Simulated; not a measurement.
# V (Im-3m): magnetic orders compared

Which of a few magnetic orders of V (Im-3m) is lowest at one geometry?

Program: an electronic-structure code. Level of theory: DFT PBE, scalar-relativistic, plane waves, PAW. These are calculated values, not measurements.

**1. The system as given**

The structure is cubic, space group Im-3m (No. 229). The conventional cell has a = 2.997 Å, b = 2.997 Å, c = 2.997 Å, α = 90.00°, β = 90.00°, γ = 90.00°. Around V (site symmetry m-3m) lie 8 V at 2.60 Å.

Structure file:

```
V
1.0
    -1.49839    1.49839    1.49839
     1.49839   -1.49839    1.49839
     1.49839    1.49839   -1.49839
V
1
Direct
  0.00000 0.00000 0.00000
```

This cell comes from an earlier session at PBE: 13.456 Å³/atom at 0.01 GPa, on a 20×20×20 mesh.

**2. Ferromagnetic, larger cell**

Input file input.yaml:

```yaml
crystal:
  lattice:
    - [2.9967702626, 0.0, 0.0]
    - [0.0, 2.9967702626, 0.0]
    - [0.0, 0.0, 2.9967702626]
  atoms:
    - { symbol: V, position: [0.0, 0.0, 0.0], spin: 1.0 }
    - { symbol: V, position: [0.5, 0.5, 0.5], spin: 1.0 }
basis:
  ecutwfc: 420
  ecutrho_ratio: 4
kpoints:
  mp_grid: { grid: [12, 12, 12] }
hamiltonian:
  xc: pbe
scf:
  occupations: { method: gaussian, width: 0.05 }
  lower_state_search: "off"
output:
  forces: true
  stress: true
  eigenvalues: true
  populations: true
magnetization:
  spin_polarized: true
```

The run is started by

```bash
> dft run input.yaml --threads 1 --pin off --max-ram 2560MiB --backend cpu --events-out ev --progress --plain --runs-dir out
```

Output, shortened:

```text
Warning: RAYON_NUM_THREADS=1 ignored (pool sized by the plan → 1); use --threads N
[...]
Pseudopotentials: kind: paw
Pseudopotential: V, paw, valence charge 13, recommended cutoff 420 eV (normal), V.paw
Functional definition: PBE
[...]
Crystal: 2 atoms, lattice volume = 26.913 Å³
Basis set: ecut = 420 eV, 515 PW (Γ), exchange–correlation on 48×48×48 points (8 copies of the dense FFT grid, shifted against one another)
Bands: 18, of which v1, the nominal top of the filled ones, is band 13 counted from 1 (12 counted from 0)
Symmetry: 96 space group operations
Space group: Im-3m (ITA 229), of the structure as read, at distance tolerance 3.0e-5 Å
Magnetic group: BNS 229.140 (UNI 1642), of the structure as read, at distance tolerance 3.0e-5 Å
k-points: 84 of 1728
[...]
Starting moments: Σ|m| = 2 μB on 2 of 2 sites
[...]
SCF iter   1: F=—  HF=-5825.151025 eV  |F-HF|=—  |Δ(HF+E_count)|=         —  Δρ=9.21e-2 (↑9.21e-2 ↓2.35e-2)  dr2=1.81e0  dr2_m=6.54e-1  M=1.018 μB ∫|m|=1.018 μB  β_m=0.30  ethr=3.10e-3  ⟨swp⟩=3.4  Hψ=10913  notcnv=0
[...]
spin-set hold released at iteration 10 (site moments contracting): the magnetisation degrees of freedom join the quasi-Newton model from the next iteration; the mixer history was flushed
[...]
SCF iter  20: F=-5824.824089 eV  HF=-5824.824089 eV  |F-HF|=0.00e0  |Δ(HF+E_count)|=  1.57e-10  Δρ=6.29e-8 (↑5.08e-8 ↓6.29e-8)  dr2=1.23e-13  dr2_m=7.68e-13  M=0.000 μB ∫|m|=0.000 μB  ethr=1.00e-12  ⟨swp⟩=1.0  Hψ=7777  notcnv=0
WARN: the starting moments were not kept: the SCF closed with an absolute magnetisation of 9.1e-6 μB, where they sum to 2 μB in size (2 sites). That is at most 0.1 of that sum. Measured as dr2_m measures the in/out step, that magnetisation stands 2.0e-11 eV from none, at or under the [...]
SCF converged after 20 iterations
Magnetization: 0.0000 μB (13.0000 up, 13.0000 down)
Absolute magnetization: 0.0000 μB (∫|ρ↑−ρ↓|, with the PAW one-centre terms)
Spin contamination: 0.0000 ħ² per cell (⟨S²⟩ above its minimum at these occupations)
Per-site moments (μB) at R_I (Å): [(3.5137784288711465e-6, 1.0705526603959123), (3.5137784288711465e-6, 1.0705526603959123)]
Free energy (F): -5824.824089 eV
[...]
E sigma→0 (E₀):  -5824.821420 eV
Entropy (-TS):   -0.005337 eV (-2.669 meV/atom)
Fermi energy:    16.521524 eV
[...]
--- Forces (eV/Å), atoms counted from 1 ---
  atom   1  V      0.00000000    -0.00000000    -0.00000000
  atom   2  V      0.00000000     0.00000000    -0.00000000
[...]
--- Stress (GPa, compression-positive) ---
        0.209443      -0.000000      -0.000000
        0.000000       0.209443       0.000000
        0.000000      -0.000000       0.209443
  P = ⅓ Tr σ = 0.2094 GPa (2.094 kbar)
--- Band table (eV; the first three rows and the last of 168) ---
  k-point 0 ↑: bands = ["-47.1594", "-46.8240", "-21.0726", "-21.0726", "-21.0726", "-20.4549", "-20.4549", "-20.4549", "9.9536", "13.5419", "13.5419", "16.9523", "16.9523", "16.9523", "18.9680", "18.9680", "20.2723", "20.2723"]
[...]
--- Löwdin populations: 2 sites ---
  site symbol       q [e]    m [muB]
     0      V     12.8630     0.0000
     1      V     12.8630     0.0000
  spilling = 0.010536 (of n_electrons = 26.000000)
```

Wall time 11 s (1 thread of Arm Neoverse V1, shared host); peak memory 0.33 GiB.

Result: volume 13.456 Å³/atom, pressure 0.21 GPa, a metal on this mesh, no moment left.

**3. Antiferromagnetic, propagation vector (1, 1, 1)**

Edit input.yaml of step 2 so:

```diff
@@ -7,3 +7,3 @@
     - { symbol: V, position: [0.0, 0.0, 0.0], spin: 1.0 }
-    - { symbol: V, position: [0.5, 0.5, 0.5], spin: 1.0 }
+    - { symbol: V, position: [0.5, 0.5, 0.5], spin: -1.0 }
 basis:
```

The run is started by

```bash
> dft run input.yaml --threads 1 --pin off --max-ram 2560MiB --backend cpu --events-out ev --progress --plain --runs-dir out
```

Output, shortened:

```text
Warning: RAYON_NUM_THREADS=1 ignored (pool sized by the plan → 1); use --threads N
[...]
[... 3 set-up lines as earlier in the session ...]
[...]
Crystal: 2 atoms, lattice volume = 26.913 Å³
Basis set: ecut = 420 eV, 515 PW (Γ), exchange–correlation on 48×48×48 points (8 copies of the dense FFT grid, shifted against one another)
Bands: 18, of which v1, the nominal top of the filled ones, is band 13 counted from 1 (12 counted from 0)
Symmetry: 48 space group operations
Space group: Pm-3m (ITA 221), of the structure as read, at distance tolerance 3.0e-5 Å
Magnetic group: BNS 221.97 (UNI 1599), of the structure as read, at distance tolerance 3.0e-5 Å
k-points: 84 of 1728
[...]
Starting moments: Σ|m| = 2 μB on 2 of 2 sites
Starting magnetic order: antiferromagnet; a translation exchanges its spin sublattices: spin-degenerate at every k-point
[...]
WARN: the starting moments were not kept: the SCF closed with an absolute magnetisation of 1.0e-6 μB, where they sum to 2 μB in size (2 sites). That is at most 0.1 of that sum. Measured as dr2_m measures the in/out step, that magnetisation stands 3.6e-13 eV from none, at or under the [...]
Spin contamination: 0.0000 ħ² per cell (⟨S²⟩ above its minimum at these occupations)
Per-site moments (μB) at R_I (Å): [(-4.446197166096574e-7, 1.0705526603959123), (4.446197166096574e-7, 1.0705526603959123)]
Free energy (F): -5824.824089 eV
[...]
E sigma→0 (E₀):  -5824.821420 eV
Entropy (-TS):   -0.005337 eV (-2.669 meV/atom)
Fermi energy:    16.521525 eV
[...]
--- Forces (eV/Å), atoms counted from 1 ---
  atom   1  V     -0.00000000    -0.00000000     0.00000000
  atom   2  V      0.00000000    -0.00000000    -0.00000000
[...]
--- Stress (GPa, compression-positive) ---
        0.209443       0.000000       0.000000
        0.000000       0.209443       0.000000
        0.000000       0.000000       0.209443
  P = ⅓ Tr σ = 0.2094 GPa (2.094 kbar)
--- Band table (eV; the first three rows and the last of 168) ---
  k-point 0 ↑: bands = ["-47.1594", "-46.8240", "-21.0726", "-21.0726", "-21.0726", "-20.4549", "-20.4549", "-20.4549", "9.9536", "13.5419", "13.5419", "16.9523", "16.9523", "16.9523", "18.9680", "18.9680", "20.2723", "20.2723"]
[...]
--- Löwdin populations: 2 sites ---
  site symbol       q [e]    m [muB]
     0      V     12.8630    -0.0000
     1      V     12.8630     0.0000
  spilling = 0.010536 (of n_electrons = 26.000000)
```

Wall time 6 s (1 thread of Arm Neoverse V1, shared host); peak memory 0.33 GiB.

In short: volume 13.456 Å³/atom, pressure 0.21 GPa, metallic, no moment left.

In this order, neighbours among magnetic atoms: 0 of 8 parallel, 6 of 6 parallel (shell by shell, nearest first).

**4. Ferromagnetic, larger cell**

Input file input.yaml:

```yaml
crystal:
  lattice:
    - [1.4983851313, -1.4983851313, 1.4983851313]
    - [-1.4983851313, 1.4983851313, 1.4983851313]
    - [-2.9967702626, -2.9967702626, 0.0]
  atoms:
    - { symbol: V, position: [0.0, 0.0, 0.0], spin: 1.0 }
    - { symbol: V, position: [0.5, 0.5, 0.5], spin: 1.0 }
basis:
  ecutwfc: 420
  ecutrho_ratio: 4
kpoints:
  mp_grid: { grid: [14, 14, 8] }
hamiltonian:
  xc: pbe
scf:
  occupations: { method: gaussian, width: 0.05 }
  lower_state_search: "off"
output:
  forces: true
  stress: true
  eigenvalues: true
  populations: true
magnetization:
  spin_polarized: true
```

The run is started by

```bash
> dft run input.yaml --threads 1 --pin off --max-ram 2560MiB --backend cpu --events-out ev --progress --plain --runs-dir out
```

Output, shortened:

```text
Warning: RAYON_NUM_THREADS=1 ignored (pool sized by the plan → 1); use --threads N
[...]
[... 3 set-up lines as earlier in the session ...]
[...]
Crystal: 2 atoms, lattice volume = 26.913 Å³
Basis set: ecut = 420 eV, 517 PW (Γ), exchange–correlation on 36×36×60 points (8 copies of the dense FFT grid, shifted against one another)
Bands: 18, of which v1, the nominal top of the filled ones, is band 13 counted from 1 (12 counted from 0)
Symmetry: 16 space group operations
[... 1 set-up line as earlier in the session ...]
Magnetic group: BNS 229.140 (UNI 1642), of the structure as read, at distance tolerance 3.0e-5 Å
k-points: 285 of 1568
[...]
Starting moments: Σ|m| = 2 μB on 2 of 2 sites
[...]
SCF iter   1: F=—  HF=-5825.150283 eV  |F-HF|=—  |Δ(HF+E_count)|=         —  Δρ=9.23e-2 (↑9.23e-2 ↓2.35e-2)  dr2=1.82e0  dr2_m=6.57e-1  M=1.022 μB ∫|m|=1.022 μB  β_m=0.30  ethr=3.10e-3  ⟨swp⟩=3.5  Hψ=37169  notcnv=0
[...]
WARN: the starting moments were not kept: the SCF closed with an absolute magnetisation of 1.0e-5 μB, where they sum to 2 μB in size (2 sites). That is at most 0.1 of that sum. Measured as dr2_m measures the in/out step, that magnetisation stands 2.5e-11 eV from none, at or under the [...]
Spin contamination: 0.0000 ħ² per cell (⟨S²⟩ above its minimum at these occupations)
Per-site moments (μB) at R_I (Å): [(3.2508692131768424e-6, 1.0705526603959123), (3.2508692131292836e-6, 1.0705526603959123)]
Free energy (F): -5824.828567 eV
[...]
E sigma→0 (E₀):  -5824.826477 eV
Entropy (-TS):   -0.004179 eV (-2.090 meV/atom)
Fermi energy:    16.547757 eV
[...]
--- Forces (eV/Å), atoms counted from 1 ---
  atom   1  V     -0.00000000    -0.00000000     0.00000000
  atom   2  V     -0.00000000    -0.00000000    -0.00000000
[...]
--- Stress (GPa, compression-positive) ---
       -0.087621      -0.040209       0.000000
       -0.040209      -0.087621       0.000000
        0.000000      -0.000000      -0.110178
  P = ⅓ Tr σ = -0.0951 GPa (-0.951 kbar)
--- Band table (eV; the first three rows and the last of 570) ---
  k-point 0 ↑: bands = ["-47.1442", "-46.9455", "-21.3464", "-20.7237", "-20.4466", "-20.4410", "-20.4406", "-20.4396", "9.9541", "13.3680", "15.4184", "16.9621", "16.9629", "16.9629", "18.1869", "18.9792", "18.9799", "18.9805"]
[...]
--- Löwdin populations: 2 sites ---
  site symbol       q [e]    m [muB]
     0      V     12.8665     0.0000
     1      V     12.8665     0.0000
  spilling = 0.010270 (of n_electrons = 26.000000)
```

It took 37 s on 1 thread of Arm Neoverse V1, shared host; peak memory 0.45 GiB.

Read off: volume 13.456 Å³/atom, pressure -0.10 GPa, no gap, no moment left.

**5. Antiferromagnetic, propagation vector (1/2, 1/2, 0)**

Edit input.yaml of step 4 so:

```diff
@@ -7,3 +7,3 @@
     - { symbol: V, position: [0.0, 0.0, 0.0], spin: 1.0 }
-    - { symbol: V, position: [0.5, 0.5, 0.5], spin: 1.0 }
+    - { symbol: V, position: [0.5, 0.5, 0.5], spin: -1.0 }
 basis:
```

The run is started by

```bash
> dft run input.yaml --threads 1 --pin off --max-ram 2560MiB --backend cpu --events-out ev --progress --plain --runs-dir out
```

Output, shortened:

```text
Warning: RAYON_NUM_THREADS=1 ignored (pool sized by the plan → 1); use --threads N
[...]
[... 3 set-up lines as earlier in the session ...]
[...]
Crystal: 2 atoms, lattice volume = 26.913 Å³
Basis set: ecut = 420 eV, 517 PW (Γ), exchange–correlation on 36×36×60 points (8 copies of the dense FFT grid, shifted against one another)
Bands: 18, of which v1, the nominal top of the filled ones, is band 13 counted from 1 (12 counted from 0)
Symmetry: 8 space group operations
Space group: Cmmm (ITA 65), of the structure as read, at distance tolerance 3.0e-5 Å
Magnetic group: BNS 65.490 (UNI 588), of the structure as read, at distance tolerance 3.0e-5 Å
k-points: 285 of 1568
[...]
Starting moments: Σ|m| = 2 μB on 2 of 2 sites
Starting magnetic order: antiferromagnet; a translation exchanges its spin sublattices: spin-degenerate at every k-point
[...]
WARN: the starting moments were not kept: the SCF closed with an absolute magnetisation of 1.5e-6 μB, where they sum to 2 μB in size (2 sites). That is at most 0.1 of that sum. Measured as dr2_m measures the in/out step, that magnetisation stands 6.4e-13 eV from none, at or under the [...]
Spin contamination: 0.0000 ħ² per cell (⟨S²⟩ above its minimum at these occupations)
Per-site moments (μB) at R_I (Å): [(4.71483991029734e-7, 1.0705526603959123), (-4.71483991029734e-7, 1.0705526603959123)]
Free energy (F): -5824.828567 eV
[...]
E sigma→0 (E₀):  -5824.826477 eV
Entropy (-TS):   -0.004179 eV (-2.090 meV/atom)
Fermi energy:    16.547756 eV
[...]
--- Forces (eV/Å), atoms counted from 1 ---
  atom   1  V      0.00000000     0.00000000    -0.00000000
  atom   2  V     -0.00000000    -0.00000000    -0.00000000
[...]
--- Stress (GPa, compression-positive) ---
       -0.087623      -0.040230       0.000000
       -0.040230      -0.087623       0.000000
        0.000000       0.000000      -0.110182
  P = ⅓ Tr σ = -0.0951 GPa (-0.951 kbar)
--- Band table (eV; the first three rows and the last of 570) ---
  k-point 0 ↑: bands = ["-47.1443", "-46.9455", "-21.3464", "-20.7237", "-20.4466", "-20.4410", "-20.4406", "-20.4396", "9.9541", "13.3680", "15.4184", "16.9621", "16.9629", "16.9629", "18.1869", "18.9792", "18.9799", "18.9805"]
[...]
--- Löwdin populations: 2 sites ---
  site symbol       q [e]    m [muB]
     0      V     12.8665     0.0000
     1      V     12.8665    -0.0000
  spilling = 0.010270 (of n_electrons = 26.000000)
```

Run time: 22 s. Hardware: 1 thread of Arm Neoverse V1, shared host; peak memory 0.43 GiB.

Result: volume 13.456 Å³/atom, pressure -0.10 GPa, no gap, no moment left.

In this order, neighbours among magnetic atoms: 4 of 8 parallel, 2 of 6 parallel (shell by shell, nearest first).

**6. No spin polarisation**

Input file input.yaml:

```yaml
crystal:
  lattice:
    - [-1.4983851313, 1.4983851313, 1.4983851313]
    - [1.4983851313, -1.4983851313, 1.4983851313]
    - [1.4983851313, 1.4983851313, -1.4983851313]
  atoms:
    - { symbol: V, position: [0.0, 0.0, 0.0] }
basis:
  ecutwfc: 420
  ecutrho_ratio: 4
kpoints:
  mp_grid: { grid: [20, 20, 20] }
hamiltonian:
  xc: pbe
scf:
  occupations: { method: gaussian, width: 0.05 }
output:
  forces: true
  stress: true
  eigenvalues: true
```

The run is started by

```bash
> dft run input.yaml --threads 1 --pin off --max-ram 2560MiB --backend cpu --events-out ev --progress --plain --runs-dir out
```

Output, shortened:

```text
Warning: RAYON_NUM_THREADS=1 ignored (pool sized by the plan → 1); use --threads N
[...]
[... 3 set-up lines as earlier in the session ...]
[...]
Crystal: 1 atoms, lattice volume = 13.456 Å³
Basis set: ecut = 420 eV, 249 PW (Γ), exchange–correlation on 36×36×36 points (8 copies of the dense FFT grid, shifted against one another)
Bands: 11, of which v1, the nominal top of the filled ones, is band 7 counted from 1 (6 counted from 0)
[... 1 set-up line as earlier in the session ...]
Space group: Im-3m (ITA 229), of the structure as read, at distance tolerance 2.4e-5 Å
k-points: 256 of 8000
[...]
SCF iter   1: F=—  HF=-2912.412339 eV  |F-HF|=—  |Δ(HF+E_count)|=         —  Δρ=5.01e-3  dr2=9.08e-4  ethr=1.77e-3  ⟨swp⟩=4.0  Hψ=13874  notcnv=0
[...]
SCF iter   6: F=-2912.412389 eV  HF=-2912.412389 eV  |F-HF|=5.32e-11  |Δ(HF+E_count)|=   5.36e-9  Δρ=1.20e-6  dr2=9.67e-11  ethr=1.86e-10  ⟨swp⟩=2.7  Hψ=9212  notcnv=0
[...]
SCF converged after 6 iterations
Free energy (F): -2912.412389 eV
[...]
E sigma→0 (E₀):  -2912.411129 eV
Entropy (-TS):   -0.002519 eV (-2.519 meV/atom)
Fermi energy:    16.540643 eV
[...]
--- Forces (eV/Å), atoms counted from 1 ---
  atom   1  V     -0.00000000    -0.00000000    -0.00000000
[...]
--- Stress (GPa, compression-positive) ---
        0.009253      -0.000000       0.000000
       -0.000000       0.009253      -0.000000
        0.000000      -0.000000       0.009253
  P = ⅓ Tr σ = 0.0093 GPa (0.093 kbar)
--- Band table (eV; the first three rows and the last of 256) ---
  k-point 0: bands = ["-47.1477", "-20.4438", "-20.4438", "-20.4438", "9.9540", "16.9602", "16.9602", "16.9602", "18.9769", "18.9769", "37.0951"]
[...]
```

Run time: 2.2 s. Hardware: 1 thread of Arm Neoverse V1, shared host; peak memory 0.31 GiB.

Result: volume 13.456 Å³/atom, pressure 0.01 GPa, metallic.

**7. Comparison**

Orders of one name are numbered as they were run above.

```tsv
order	above the lowest (meV/atom)	largest moment (μB)	pressure (GPa)	gap on the mesh (eV)	order kept
ferromagnetic	0.0	0.00	0.0	0.00	no
antiferromagnetic, propagation vector (1, 1, 1)	0.0	0.00	0.2	0.00	no
antiferromagnetic, propagation vector (1/2, 1/2, 0)	0.0	0.00	-0.1	0.00	no
no spin polarisation	0.0	0.00	0.0	0.00	yes
```

The first row is the run of the earlier session that started with parallel moments (-2912.4111 eV/atom). A larger cell is measured against the parallel state in that same cell where that was run, so that mesh errors cancel.

The work goes on in this order: no spin polarisation, the lowest.

**8. Relaxing the chosen order**

Edit input.yaml of step 6 so:

```diff
@@ -20 +20,5 @@
   eigenvalues: true
+relax:
+  f_tol: 0.01
+  max_steps: 30
+  cell: { stress_tol: 0.05 }
```

The run is started by

```bash
> dft run input.yaml --threads 1 --pin off --max-ram 2560MiB --backend cpu --events-out ev --progress --plain --runs-dir out
```

Output, shortened:

```text
Warning: RAYON_NUM_THREADS=1 ignored (pool sized by the plan → 1); use --threads N
[...]
[... 3 set-up lines as earlier in the session ...]
[...]
Crystal: 1 atoms, lattice volume = 13.456 Å³
Basis set: ecut = 420 eV, 249 PW (Γ), exchange–correlation on 36×36×36 points (8 copies of the dense FFT grid, shifted against one another)
Bands: 11, of which v1, the nominal top of the filled ones, is band 7 counted from 1 (6 counted from 0)
[... 2 set-up lines as earlier in the session ...]
k-points: 256 of 8000
[...]
SCF iter   1: F=—  HF=-2912.412339 eV  |F-HF|=—  |Δ(HF+E_count)|=         —  Δρ=5.01e-3  dr2=9.08e-4  ethr=1.77e-3  ⟨swp⟩=4.0  Hψ=13874  notcnv=0
[...]
E sigma→0 (E₀):  -2912.411129 eV
Entropy (-TS):   -0.002519 eV (-2.519 meV/atom)
Fermi energy:    16.540649 eV
[...]
--- Forces (eV/Å), atoms counted from 1 ---
  atom   1  V      0.00000000     0.00000000     0.00000000
[...]
--- Stress (GPa, compression-positive) ---
        0.009265       0.000000       0.000000
       -0.000000       0.009265       0.000000
       -0.000000      -0.000000       0.009265
  P = ⅓ Tr σ = 0.0093 GPa (0.093 kbar)
--- Band table (eV; the first three rows and the last of 256) ---
  k-point 0: bands = ["-47.1477", "-20.4437", "-20.4437", "-20.4437", "9.9540", "16.9602", "16.9602", "16.9602", "18.9769", "18.9769", "37.0951"]
[...]
--- Relaxed structure (1 steps of the walk, 1 accepted, 1 SCFs on fresh bases) ---
  F+E_penalty+E_count = -2912.41238880 eV   max|allowed force component| = 0.000e0 eV/Å   (the final SCF, on the basis selected at the relaxed cell)
  cell:  # Å, volume = 13.4564 Å³
    - [-1.4983851313, 1.4983851313, 1.4983851313]
    - [1.4983851313, -1.4983851313, 1.4983851313]
    - [1.4983851313, 1.4983851313, -1.4983851313]
  atoms:
    - { symbol: V, position: [0.0, 0.0, 0.0] }
```

Run time: 5 s. Hardware: 1 thread of Arm Neoverse V1, shared host; peak memory 0.32 GiB.

The steps of the relaxation:

```tsv
step	energy from step 1 (meV/atom)	largest force component (eV/Å)	pressure (GPa)	volume (Å³/atom)
1	0.0	0.000	0.01	13.456
2	0.0	0.000	0.01	13.456
```

Step 1 is the start. Step 2 repeats the geometry before it on a plane-wave basis chosen anew for the final cell, which leaves the energy as it was. The run keeps the 48 symmetry operations that it found, so it can't reach a distortion that breaks them.

This gives: volume 13.456 Å³/atom, pressure 0.01 GPa, a metal on this mesh.

**9. What came out**

```
                  quantity                      value
              orders tried                          4
                    lowest       no spin polarisation
      largest moment there                    0.00 μB
volume in the chosen order  13.46 Å³/atom at 0.01 GPa
```

**Reading.** Of the orders that kept their pattern, the lowest is: no spin polarisation. Where the order wasn't kept, moments died or turned during the run, so that row belongs to another state than the one started. Only these orders were tried, at zero temperature; the one found in experiment may not be among them. A run loses the moments it was seeded with; other starts can end magnetic.
